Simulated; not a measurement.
# C₅H₁₃Cl₂NOZr: one molecule under many settings, part 2 of 2

Gaussian basis; the settings change from run to run. Earlier steps stand in the parts before.

## 7. B2PLYP/def2-SVPD

Set apart from the defaults: atoms shaken by 0.08 Å, high accuracy.

The input, in.yaml:

```yaml
crystal:
  periodic: [false, false, false]
  atoms:
    - {symbol: C, position_ang: [2.295840, -1.639456, -2.342031]}
    - {symbol: O, position_ang: [1.000066, -1.081846, -2.172296]}
    - {symbol: Zr, position_ang: [-0.667899, -0.144374, -2.246207]}
    - {symbol: Cl, position_ang: [-2.236075, -1.597801, -2.597561]}
    - {symbol: Cl, position_ang: [-0.709269, 1.676704, -3.538358]}
    - {symbol: N, position_ang: [-1.028876, 0.570216, -0.303548]}
    - {symbol: C, position_ang: [-0.510092, 0.564308, 1.064147]}
    - {symbol: C, position_ang: [-1.359619, -0.088683, 2.139650]}
    - {symbol: C, position_ang: [-0.388289, 1.824746, 1.590538]}
    - {symbol: C, position_ang: [0.914046, -0.222935, 0.937691]}
    - {symbol: H, position_ang: [1.921537, -2.671187, -2.695330]}
    - {symbol: H, position_ang: [2.618164, -1.578833, -1.343313]}
    - {symbol: H, position_ang: [2.640031, -1.078831, -3.046280]}
    - {symbol: H, position_ang: [-2.008229, 0.893697, -0.167463]}
    - {symbol: H, position_ang: [-2.382453, 0.305945, 1.936865]}
    - {symbol: H, position_ang: [-1.539961, -1.221433, 1.795480]}
    - {symbol: H, position_ang: [-0.916770, -0.219265, 3.081928]}
    - {symbol: H, position_ang: [0.258741, 2.210087, 2.438929]}
    - {symbol: H, position_ang: [-1.358292, 2.495023, 1.550324]}
    - {symbol: H, position_ang: [0.328666, 2.542259, 0.693293]}
    - {symbol: H, position_ang: [0.861478, -1.290751, 0.720778]}
    - {symbol: H, position_ang: [1.431703, -0.094208, 1.987547]}
    - {symbol: H, position_ang: [1.382634, 0.261945, 0.281668]}
basis:
  gaussian: {orbitals: def2-SVPD}
hamiltonian: {xc: {name: B2PLYP}}
accuracy: high
```

Started as:

```
> dft run in.yaml --threads 4 --pin off --events-out ev --progress --plain --max-ram 66560MiB --backend cuda --devices 0, --max-vram 37GiB
```

Standard output, shortened:

```text
Functional definition: B2PLYP
  name "B2PLYP"
  cite "Grimme, J. Chem. Phys. 124, 034108 (2006) doi:10.1063/1.2148954"
  cite "Becke, Phys. Rev. A 38, 3098 (1988) doi:10.1103/PhysRevA.38.3098"
  cite "Lee, Yang & Parr, Phys. Rev. B 37, 785 (1988) doi:10.1103/PhysRevB.37.785"
[...]
6770 factors; integrals over basis functions are off by at most 1.3e-8 eV
[...]
mean field -35213.42914907 eV, -1294.0696527086 hartree, gradient 1.2e-8 eV, S^2 0.000000; 0 other end points of the search recorded, 0 dependent functions left out
17 core orbitals not correlated: weight in the atoms' cores, before any rotation towards them, 1.000 or more for the frozen orbitals, at most 0.000 for the correlated occupied ones
reference -35213.42918983 eV, -1294.0696542066 hartree; 35, 35 occupied and 283, 283 virtual orbitals, 6770 factors
second order -58.04167960 eV of doubles, -0.00000000 eV of singles
Total energy: -35229.10044332 eV, -1294.6455621501 hartree
```

Run time: 14 s. Hardware: 1 × H100 (card shared with other runs) with 4 threads of AMD EPYC 7R13, shared host; peak host memory 4.1 GiB.

## 8. PBEsol/def2-mTZVP

Options: coordinates scaled by 0.96, D3(BJ) dispersion.

The input, in.yaml:

```yaml
crystal:
  periodic: [false, false, false]
  atoms:
    - {symbol: C, position_ang: [2.092347, -1.558753, -2.204175]}
    - {symbol: O, position_ang: [0.902875, -0.962472, -2.068538]}
    - {symbol: Zr, position_ang: [-0.729747, -0.183229, -2.037135]}
    - {symbol: Cl, position_ang: [-2.366674, -1.671354, -2.584240]}
    - {symbol: Cl, position_ang: [-0.816002, 1.613176, -3.436420]}
    - {symbol: N, position_ang: [-1.068053, 0.441312, -0.250615]}
    - {symbol: C, position_ang: [-0.476424, 0.489462, 1.020631]}
    - {symbol: C, position_ang: [-1.334362, -0.214695, 1.978929]}
    - {symbol: C, position_ang: [-0.318660, 1.889662, 1.426798]}
    - {symbol: C, position_ang: [0.832505, -0.156958, 0.965105]}
    - {symbol: H, position_ang: [1.967734, -2.545423, -2.540657]}
    - {symbol: H, position_ang: [2.589069, -1.576814, -1.278553]}
    - {symbol: H, position_ang: [2.684154, -1.035426, -2.895662]}
    - {symbol: H, position_ang: [-1.947326, 0.872160, -0.208843]}
    - {symbol: H, position_ang: [-2.283344, 0.231828, 2.025991]}
    - {symbol: H, position_ang: [-1.459576, -1.215343, 1.692916]}
    - {symbol: H, position_ang: [-0.918920, -0.190663, 2.942147]}
    - {symbol: H, position_ang: [0.117918, 1.957128, 2.378543]}
    - {symbol: H, position_ang: [-1.249933, 2.372806, 1.464279]}
    - {symbol: H, position_ang: [0.287110, 2.403865, 0.743118]}
    - {symbol: H, position_ang: [0.743181, -1.160952, 0.674106]}
    - {symbol: H, position_ang: [1.288460, -0.130445, 1.908361]}
    - {symbol: H, position_ang: [1.463647, 0.331130, 0.283922]}
basis:
  gaussian: {orbitals: def2-mTZVP}
hamiltonian: {xc: {name: PBEsol}, dispersion: d3bj}
output: {forces: true}
```

Started as:

```
> dft run in.yaml --threads 4 --pin off --events-out ev --progress --plain --max-ram 66560MiB --backend cpu
```

Standard output, shortened:

```text
Functional definition: PBEsol
  name "PBEsol"
  cite "Perdew et al., Phys. Rev. Lett. 100, 136406 (2008) doi:10.1103/PhysRevLett.100.136406"
  cite "Perdew, Burke & Ernzerhof, Phys. Rev. Lett. 77, 3865 (1996) doi:10.1103/PhysRevLett.77.3865"
  parent pbesol
[...]
2561 factors; their error is unknown
[...]
mean field -35171.80220821 eV, -1292.5398908478 hartree, gradient 4.5e-5 eV, S^2 0.000000; 0 other end points of the search recorded, 0 dependent functions left out
[...]
reference -35171.80228797 eV, -1292.5398937792 hartree; 52, 52 occupied and 202, 202 virtual orbitals, 2561 factors
Total energy: -35172.15388315 eV, -1292.5528146634 hartree
Atom 0 at     2.092347    -1.558753    -2.204175 Å, force     0.418759    -0.219656    -0.087991 eV/Å
Atom 1 at     0.902875    -0.962472    -2.068538 Å, force     0.455228    -0.139773     0.297074 eV/Å
[...]
Atom 13 at    -1.947326     0.872160    -0.208843 Å, force    -2.368975     1.129115    -0.010971 eV/Å
Atom 14 at    -2.283344     0.231828     2.025991 Å, force    -1.847416     0.820256     0.140782 eV/Å
Atom 15 at    -1.459576    -1.215343     1.692916 Å, force    -0.277377    -1.944280    -0.513424 eV/Å
Atom 16 at    -0.918920    -0.190663     2.942147 Å, force     0.739007     0.012417     1.882543 eV/Å
Atom 17 at     0.117918     1.957128     2.378543 Å, force     0.831835     0.204043     1.832213 eV/Å
Atom 18 at    -1.249933     2.372806     1.464279 Å, force    -1.767518     0.987015     0.097075 eV/Å
Atom 19 at     0.287110     2.403865     0.743118 Å, force     1.163419     1.041220    -1.297173 eV/Å
Atom 20 at     0.743181    -1.160952     0.674106 Å, force    -0.123125    -1.953436    -0.555122 eV/Å
Atom 21 at     1.288460    -0.130445     1.908361 Å, force     0.942484     0.014831     1.795927 eV/Å
Atom 22 at     1.463647     0.331130     0.283922 Å, force     1.262754     0.916838    -1.305552 eV/Å
Dipole moment:     0.581055    -0.097856     0.676070 e Å
```

Wall time 5.5 s (4 threads of AMD EPYC 7R13, shared host).

Largest force 2.624 eV/Å, dipole 4.31 D.

## 9. wB97X/def2-TZVPD

This run has multiplicity 3, a grid of angular degree 47, relativity set to scalar.

The input, in.yaml:

```yaml
crystal:
  periodic: [false, false, false]
  atoms:
    - {symbol: C, position_ang: [2.179528, -1.623701, -2.296015]}
    - {symbol: O, position_ang: [0.940495, -1.002575, -2.154727]}
    - {symbol: Zr, position_ang: [-0.760154, -0.190864, -2.122016]}
    - {symbol: Cl, position_ang: [-2.465285, -1.740994, -2.691916]}
    - {symbol: Cl, position_ang: [-0.850002, 1.680392, -3.579604]}
    - {symbol: N, position_ang: [-1.112555, 0.459700, -0.261057]}
    - {symbol: C, position_ang: [-0.496274, 0.509856, 1.063158]}
    - {symbol: C, position_ang: [-1.389960, -0.223641, 2.061385]}
    - {symbol: C, position_ang: [-0.331938, 1.968398, 1.486248]}
    - {symbol: C, position_ang: [0.867193, -0.163498, 1.005318]}
    - {symbol: H, position_ang: [2.049723, -2.651482, -2.646518]}
    - {symbol: H, position_ang: [2.696947, -1.642515, -1.331826]}
    - {symbol: H, position_ang: [2.795994, -1.078569, -3.016314]}
    - {symbol: H, position_ang: [-2.028465, 0.908500, -0.217544]}
    - {symbol: H, position_ang: [-2.378483, 0.241487, 2.110407]}
    - {symbol: H, position_ang: [-1.520391, -1.265983, 1.763454]}
    - {symbol: H, position_ang: [-0.957208, -0.198607, 3.064736]}
    - {symbol: H, position_ang: [0.122831, 2.038675, 2.477649]}
    - {symbol: H, position_ang: [-1.302013, 2.471673, 1.525291]}
    - {symbol: H, position_ang: [0.299073, 2.504026, 0.774081]}
    - {symbol: H, position_ang: [0.774147, -1.209325, 0.702194]}
    - {symbol: H, position_ang: [1.342146, -0.135880, 1.987876]}
    - {symbol: H, position_ang: [1.524632, 0.344927, 0.295752]}
basis:
  gaussian: {orbitals: def2-TZVPD, final_grid: {core_spheres: 20, valence_spheres: 16, degree: 47}}
magnetization: {spin_polarized: true, initial_magnetization: 2}
hamiltonian: {xc: {name: wB97X}, pseudopotentials: {relativity: scalar}}
output: {forces: true}
```

Started as:

```
> dft run in.yaml --threads 4 --pin off --events-out ev --progress --plain --max-ram 66560MiB --backend cuda --devices 0, --max-vram 37GiB
```

Standard output, shortened:

```text
Functional definition: wB97X
  name "wB97X"
  cite "Chai & Head-Gordon, J. Chem. Phys. 128, 084106 (2008) doi:10.1063/1.2834918"
  cite "Becke, J. Chem. Phys. 107, 8554 (1997) doi:10.1063/1.475007"
[...]
  # The coefficients of nought are those of the uniform gas.
[...]
      + exact_x_lr(omega)
[...]
      + integral(e_c_pw_opposite_spin*poly(b97_u_opposite, 1, cos1, cos2, cos3, cos4))
2826 factors; their error is unknown
955 factors; integrals over basis functions are off by at most 3.5e-5 eV
[...]
mean field -35337.06294028 eV, -1298.6131107337 hartree, gradient 1.6e-6 eV, S^2 2.006484; 6 other end points of the search recorded, 0 dependent functions left out
[...]
reference -35337.06286633 eV, -1298.6131080161 hartree; 53, 51 occupied and 458, 460 virtual orbitals, 2826 factors
Total energy: -35337.06286633 eV, -1298.6131080161 hartree
Relativity: scalar
[...]
Atom 13 at    -2.028465     0.908500    -0.217544 Å, force    -0.402725     0.362939     0.624312 eV/Å
Atom 14 at    -2.378483     0.241487     2.110407 Å, force     0.003072    -0.027278     0.041635 eV/Å
Atom 15 at    -1.520391    -1.265983     1.763454 Å, force     0.006135     0.007360     0.061114 eV/Å
Atom 16 at    -0.957208    -0.198607     3.064736 Å, force     0.100127     0.065377    -0.177033 eV/Å
Atom 17 at     0.122831     2.038675     2.477649 Å, force    -0.018914    -0.183182    -0.112531 eV/Å
Atom 18 at    -1.302013     2.471673     1.525291 Å, force     0.030038     0.029422     0.026987 eV/Å
Atom 19 at     0.299073     2.504026     0.774081 Å, force     0.010070     0.016319     0.058948 eV/Å
Atom 20 at     0.774147    -1.209325     0.702194 Å, force     0.046611     0.064556    -0.036971 eV/Å
Atom 21 at     1.342146    -0.135880     1.987876 Å, force    -0.067855     0.030331    -0.006644 eV/Å
Atom 22 at     1.524632     0.344927     0.295752 Å, force    -0.025591    -0.084301     0.000881 eV/Å
Dipole moment:     0.458841     0.273237     1.895418 e Å
```

It took 35 s on 1 × H100 (card shared with other runs) with 4 threads of AMD EPYC 7R13, shared host; peak host memory 1.6 GiB.

Largest force 5.124 eV/Å, dipole 9.46 D, ⟨S²⟩ 2.006.

## 10. All runs side by side

```csv
level,charge,multiplicity,geometry,functions,energy (eV),time
HSE06/x2c-TZVPPall,0,1,scaled,562,-131956.084,8 s
B2PLYP/ANO-RCC-VTZP,-1,2,"relaxed, point charge",528,-131969.715,48 s
SVWN5/ANO-RCC-VTZP,0,1,relaxed,528,-131710.799,15 s
revPBE/def2-mTZVP,0,1,relaxed,254,-35263.887,22 s
PBE/ANO-RCC-VTZP,1,2,relaxed,528,-131949.734,22 s
B2PLYP/def2-SVPD,0,1,shaken,335,-35229.100,14 s
PBEsol/def2-mTZVP,0,1,scaled,254,-35172.154,5.5 s
wB97X/def2-TZVPD,0,3,relaxed,511,-35337.063,35 s
```

## 11. What came out

This closing draws on all 2 parts.

```
                                         quantity                      value
                                             runs                          8
                                         quickest   PBEsol/def2-mTZVP, 5.5 s
                                          slowest  B2PLYP/ANO-RCC-VTZP, 48 s
spread of total energies, same state and geometry                 96446.9 eV
```

Run time spans a factor of 9, from PBEsol/def2-mTZVP to B2PLYP/ANO-RCC-VTZP. The jobs differ in tasks and options as well as level. Total energies at one charge and spin differ by 96447 eV between levels, so only differences within one level mean anything. Some of these runs are scalar-relativistic and others not, which shifts the totals of all-electron atoms past neon by eV; core potentials, where a basis has them, take the core out of the total altogether. At the PBE0-D4/def2-TZVP geometry and in the same state, runs without warnings or point charges leave forces up to 0.66 eV/Å (SVWN5/ANO-RCC-VTZP), against 3.6 eV/Å where the atoms were moved.
